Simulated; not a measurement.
# B⁺ in [He] 2s2: an all-electron calculation

What are the levels of the boron ion B+, how large are its shells, and how does its energy divide?

The numbers are computed with a radial shooting solver on a logarithmic mesh, Libxc functionals (non-relativistic Kohn-Sham, BLYP, spin-polarised, spherical densities, point nucleus), except any that are marked as measured or tabulated.

### 1 The atom as given

```
element       : boron (Z = 5)
charge        : +1
electrons     : 4
configuration : [He] 2s2
```

The outer shells:

B⁺
```
[He] core
2s [↑↓]
```

### 2 The calculation

Input:

```text
Z 5
configuration [He] 2s2
relativity non-relativistic
functional b88,lyp
spin polarised
nucleus point
```

What does the calculation give?

The runs gave:

| quantity | value |
| --- | --- |
| total energy | -24.33661 hartree |
| exchange-correlation share of it | 14.74 % |
| −T/E | 0.9969 |
| highest occupied level | 2s, -19.398 eV |
| most extended occupied level | 2s down, <r> = 1.78 bohr |
| radius at density 0.001 e/bohr³ | 3.34 bohr |
| maxima of the radial density | 2 |
| ionisation energy, NIST | 25.155 (exp.) eV |

What this shows: 2 principal shells are occupied and 2 maxima appear in the radial density. −T/E = 0.9969, near the virial value of 1. The top level binds by 19.398 eV, 77 % of the NIST ionisation energy of 25.155 eV; the potential of a semilocal functional falls off too fast, so its top eigenvalue is too shallow. 

**Sources of the measured values.**

From NIST: ionisation energy of B⁺ 25.1548 eV.

Time and hardware: the run behind this took 0.04 s of wall time on one thread (processor not recorded).
